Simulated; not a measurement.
# AlGaHCl (triplet): correlated methods under varied settings

Aim: run AlGaHCl (triplet) at one geometry under a spread of methods and options, and see what each costs and gives.

Method: the settings change from run to run; program: unnamed code, Gaussian basis.

21 further runs of the same task are left out: 1 for a known fault of the program, 7 that didn't finish, 13 set aside as unsound or not needed. Runs told in other sessions of the task aren't counted.

## Step 1: The geometry

The geometry is a PBE0/def2-TZVP stationary point (not a proven minimum) of the parent state, kept for this charge and spin. No spin-orbit coupling is included. The filled d shell of Ga may be among the frozen orbitals whatever the setting's name suggests.

4 atoms, charge 0, spin multiplicity 3.

Atoms are counted from 1 here; the program's logs count them from 0.

Bond lengths: Al1–Ga2 2.726 Å, Al1–H4 1.642 Å, Ga2–Cl3 2.183 Å. Angles: Ga2–Al1–H4 96.0°, Al1–Ga2–Cl3 137.1°.

## Step 2: MP2 on UHF/cc-pVDZ

The input, in.yaml:

```yaml
crystal:
  periodic: [false, false, false]
  atoms:
    - {symbol: Al, position_ang: [0.000000, -0.534823, 2.550449]}
    - {symbol: Ga, position_ang: [0.000000, 0.411320, -0.006530]}
    - {symbol: Cl, position_ang: [0.000000, -0.428549, -2.021345]}
    - {symbol: H, position_ang: [0.000000, 0.937760, 3.277007]}
basis:
  gaussian: {orbitals: cc-pVDZ, fitting: {mean_field: def2-universal-jkfit}, point_charges: [{charge: -1.00, position_ang: [3.854, 0.188, -0.251]}]}
magnetization: {spin_polarized: true, initial_magnetization: 2}
correlation: {method: mp2, electrons: valence}
accuracy: high
scf: {lower_state_search: off}
```

The run is started by

```console
dft run in.yaml --threads 1 --pin off --events-out ev --progress --plain --max-ram 2393MiB
```

Standard output:

```text
Functional definition: HF
  name "HF"
  cite "Fock, Z. Phys. 61, 126 (1930) doi:10.1007/BF01340294"
  parent pbe
  exchange = exact_x
  correlation = 0
these checks for a lower state are left out or cut short: stability, starts, cluster_reference, orbital_swaps, neighbouring_geometries, increment
540 factors; integrals over basis functions are off by at most 4.3e-1 eV
mean field evaluation 1: about -71434.5467 eV, gradient 1.1e1 eV
mean field evaluation 2: about -71435.7387 eV, gradient 4.8e0 eV
mean field evaluation 4: about -71436.1038 eV, gradient 7.2e-1 eV
mean field evaluation 8: about -71436.1372 eV, gradient 2.2e-2 eV
mean field evaluation 16: about -71436.1349 eV, gradient 3.3e-2 eV
mean field evaluation 32: about -71436.1546 eV, gradient 4.7e-3 eV
mean field -71436.15462004 eV, -2625.2302611219 hartree, gradient 2.2e-8 eV, S^2 2.058220; 0 other end points of the search recorded, 0 dependent functions left out
19 core orbitals not correlated: weight in the atoms' cores, before any rotation towards them, 1.000 or more for the frozen orbitals, at most 0.000 for the correlated occupied ones
reference -71436.15462004 eV, -2625.2302611219 hartree; 13, 11 occupied and 36, 38 virtual orbitals, 540 factors
second order -6.34424790 eV of doubles, -0.00000000 eV of singles
Total energy: -71442.49886794 eV, -2625.4634079319 hartree
Checks for a lower state left out: stability, starts, cluster_reference, orbital_swaps, neighbouring_geometries, increment
```

Run time: 2.7 s. Hardware: 1 thread of Arm Neoverse V2, shared host.

From the report: ⟨S²⟩ of the determinant 2.058 (pure triplet: 2.00).

## Step 3: CCSD(T) on ROHF/6-31G

The input, in.yaml:

```yaml
crystal:
  periodic: [false, false, false]
  atoms:
    - {symbol: Al, position_ang: [0.000000, -0.534823, 2.550449]}
    - {symbol: Ga, position_ang: [0.000000, 0.411320, -0.006530]}
    - {symbol: Cl, position_ang: [0.000000, -0.428549, -2.021345]}
    - {symbol: H, position_ang: [0.000000, 0.937760, 3.277007]}
basis:
  gaussian: {orbitals: 6-31G}
magnetization: {spin_polarized: false, initial_magnetization: 2}
correlation: {method: ccsd_t, electrons: valence}
output: {forces: true}
```

Launched as before.

Standard output, shortened:

```text
Functional definition: HF
  name "HF"
  cite "Fock, Z. Phys. 61, 126 (1930) doi:10.1007/BF01340294"
  parent pbe
[...]
563 factors; integrals over basis functions are off by at most 2.0e-4 eV
[...]
mean field -71425.81056901 eV, -2624.8501242580 hartree, gradient 1.7e-6 eV, S^2 2.000000; 9 other end points of the search recorded, 0 dependent functions left out
[...]
determinant -71425.81056901 eV, -2624.8501242580 hartree, with singles and doubles -71433.32282520 eV, -2625.1261945809 hartree
determinant -71425.65862085 eV, -2624.8445402661 hartree, with singles and doubles -71432.89634894 eV, -2625.1105218674 hartree
determinant -71423.33740014 eV, -2624.7592369782 hartree, with singles and doubles -71431.11069763 eV, -2625.0449003920 hartree
determinant -71422.75006892 eV, -2624.7376529539 hartree, with singles and doubles -71431.03076848 eV, -2625.0419630500 hartree
[...]
19 core orbitals not correlated: weight in the atoms' cores, before any rotation towards them, 1.000 or more for the frozen orbitals, at most 0.000 for the correlated occupied ones
reference -71425.81056901 eV, -2624.8501242580 hartree; 13, 11 occupied and 25, 27 virtual orbitals, 563 factors
second order -7.21313389 eV of doubles, -0.01809004 eV of singles
cycle   1  -7.51170134 eV  change   -3.6e-6 eV  update   2.4e-6
[...]
cycle   5  -7.51170162 eV  change    2.8e-7 eV  update   1.9e-7
perturbative correction -0.15382187 eV, -0.0056528495 hartree
[...]
Total energy: -71433.47609250 eV, -2625.1318270504 hartree
Atom 0 at     0.000000    -0.534823     2.550449 Å, force     0.000000     0.686993    -0.614964 eV/Å
Atom 1 at     0.000000     0.411320    -0.006530 Å, force    -0.000000    -0.145006     1.620164 eV/Å
Atom 2 at     0.000000    -0.428549    -2.021345 Å, force    -0.000000    -0.366219    -1.364758 eV/Å
Atom 3 at     0.000000     0.937760     3.277007 Å, force    -0.000000    -0.175769     0.359558 eV/Å
Dipole moment:    -0.000000     0.127468     0.401377 e Å
```

Run time: 21 s. Hardware: 1 thread of Arm Neoverse V2, shared host.

From the report: correlation -7.6655 eV; T1 0.022; largest double amplitude 0.07.

## Step 4: CCSD(T) on ROHF/cc-pVDZ

Changes to in.yaml since step 3:

```diff
@@ -8,5 +8,6 @@
 basis:
-  gaussian: {orbitals: 6-31G}
+  gaussian: {orbitals: cc-pVDZ}
 magnetization: {spin_polarized: false, initial_magnetization: 2}
-correlation: {method: ccsd_t, electrons: valence}
-output: {forces: true}
+correlation: {method: ccsd_t, electrons: outside_noble_gas}
+accuracy: high
+scf: {lower_state_search: off}
```

Launched as before.

Standard output, shortened:

```text
Functional definition: HF
  name "HF"
  cite "Fock, Z. Phys. 61, 126 (1930) doi:10.1007/BF01340294"
  parent pbe
[...]
1433 factors; integrals over basis functions are off by at most 4.4e-9 eV
[...]
mean field -71435.68258778 eV, -2625.2129142561 hartree, gradient 1.7e-8 eV, S^2 2.000000; 0 other end points of the search recorded, 0 dependent functions left out
24 core orbitals not correlated: weight in the atoms' cores, before any rotation towards them, 0.984 or more for the frozen orbitals, at most 0.016 for the correlated occupied ones
reference -71435.68258778 eV, -2625.2129142561 hartree; 8, 6 occupied and 36, 38 virtual orbitals, 1433 factors
second order -6.12667317 eV of doubles, -0.02672882 eV of singles
cycle   1  -6.80852629 eV  change   -6.5e-1 eV  update   8.7e-2
[...]
cycle  31  -7.13703745 eV  change  -7.2e-10 eV  update   1.6e-9
perturbative correction -0.21622271 eV, -0.0079460381 hartree
Total energy: -71443.03584794 eV, -2625.4831415829 hartree
Checks for a lower state left out: stability, starts, cluster_reference, orbital_swaps, neighbouring_geometries, increment
```

It took 5.5 s on 1 thread of Arm Neoverse V2, shared host; peak memory 0.25 GiB.

From the report: correlation -7.3533 eV; T1 0.030; largest double amplitude 0.07.

## Step 5: BCCD(T) on UHF/6-31G

The input, in.yaml:

```yaml
crystal:
  periodic: [false, false, false]
  atoms:
    - {symbol: Al, position_ang: [0.000000, -0.534823, 2.550449]}
    - {symbol: Ga, position_ang: [0.000000, 0.411320, -0.006530]}
    - {symbol: Cl, position_ang: [0.000000, -0.428549, -2.021345]}
    - {symbol: H, position_ang: [0.000000, 0.937760, 3.277007]}
basis:
  gaussian: {orbitals: 6-31G}
magnetization: {spin_polarized: true, initial_magnetization: 2}
correlation: {method: bccd_t, electrons: outside_noble_gas}
accuracy: high
output: {forces: true}
```

Same command.

Standard output, shortened:

```text
Functional definition: HF
  name "HF"
  cite "Fock, Z. Phys. 61, 126 (1930) doi:10.1007/BF01340294"
  parent pbe
[...]
1051 factors; integrals over basis functions are off by at most 3.9e-9 eV
[...]
mean field -71425.85892223 eV, -2624.8519012059 hartree, gradient 6.3e-8 eV, S^2 2.028592; 11 other end points of the search recorded, 0 dependent functions left out
determinant -71425.85892223 eV, -2624.8519012059 hartree, with singles and doubles -71429.15849967 eV, -2624.9731584403 hartree
determinant -71425.73573616 eV, -2624.8473742015 hartree, with singles and doubles -71428.74125671 eV, -2624.9578250444 hartree
determinant -71423.46193561 eV, -2624.7638135723 hartree, with singles and doubles -71426.99207695 eV, -2624.8935438737 hartree
determinant -71422.48053444 eV, -2624.7277477444 hartree, with singles and doubles -71425.92856046 eV, -2624.8544603635 hartree
[...]
24 core orbitals not correlated: weight in the atoms' cores, before any rotation towards them, 0.963 or more for the frozen orbitals, at most 0.035 for the correlated occupied ones
reference -71425.85892223 eV, -2624.8519012059 hartree; 8, 6 occupied and 25, 27 virtual orbitals, 1051 factors
second order -2.56471654 eV of doubles, -0.00000000 eV of singles
cycle   1  -3.28945790 eV  change    1.1e-2 eV  update   1.4e-2
[...]
cycle  26  -3.27976536 eV  change   1.4e-10 eV  update   1.5e-9
perturbative correction -0.11677856 eV, -0.0042915330 hartree
[...]
Total energy: -71429.25546615 eV, -2624.9767218927 hartree
Atom 0 at     0.000000    -0.534823     2.550449 Å, force     0.000000     0.683744    -0.594160 eV/Å
Atom 1 at     0.000000     0.411320    -0.006530 Å, force     0.000000    -0.127817     1.631886 eV/Å
Atom 2 at     0.000000    -0.428549    -2.021345 Å, force     0.000000    -0.379484    -1.403556 eV/Å
Atom 3 at     0.000000     0.937760     3.277007 Å, force    -0.000000    -0.176443     0.365830 eV/Å
Dipole moment:    -0.000000     0.129204     0.397088 e Å
```

Wall time 31 s (1 thread of Arm Neoverse V2, shared host); peak memory 0.28 GiB.

From the report: ⟨S²⟩ of the determinant 2.029 (pure triplet: 2.00); correlation -3.3965 eV; largest double amplitude 0.07.

## Step 6: All runs side by side

Where basis and cores are those of an earlier UCCSDT(Q)/cc-pVDZ run (-71443.1019 eV), and the records show the same count of frozen orbitals and kind of state, the miss against it is given; a blank cell means that this couldn't be shown.

| level | correlated | functions | energy (eV) | from UCCSDT(Q) (meV) | time |
| --- | --- | --- | --- | --- | --- |
| MP2 on UHF/cc-pVDZ (beside a point charge) | valence | 68 | -71442.4989 |  | 2.7 s |
| CCSD(T) on ROHF/6-31G | valence | 57 | -71433.4761 |  | 21 s |
| CCSD(T) on ROHF/cc-pVDZ | outside noble gas | 68 | -71443.0358 | 66.1 | 5.5 s |
| BCCD(T) on UHF/6-31G | outside noble gas | 57 | -71429.2555 |  | 31 s |

## Step 7: Outcome

```
quantity                                              value
    runs                                                  4
quickest  MP2 on UHF/cc-pVDZ (beside a point charge), 2.7 s
 slowest                         BCCD(T) on UHF/6-31G, 31 s
```

What this shows: Total energies in different bases, with other cores or another treatment of relativity can't be set against each other. «valence» and «outside noble gas» are the program's key words; the logs give how many orbitals each freezes, and for Ga to Kr the 3d shell needn't follow the word's plain sense. BCCD(T) on UHF/6-31G took 11 times as long as MP2 on UHF/cc-pVDZ (beside a point charge); the jobs differ in more than the method.
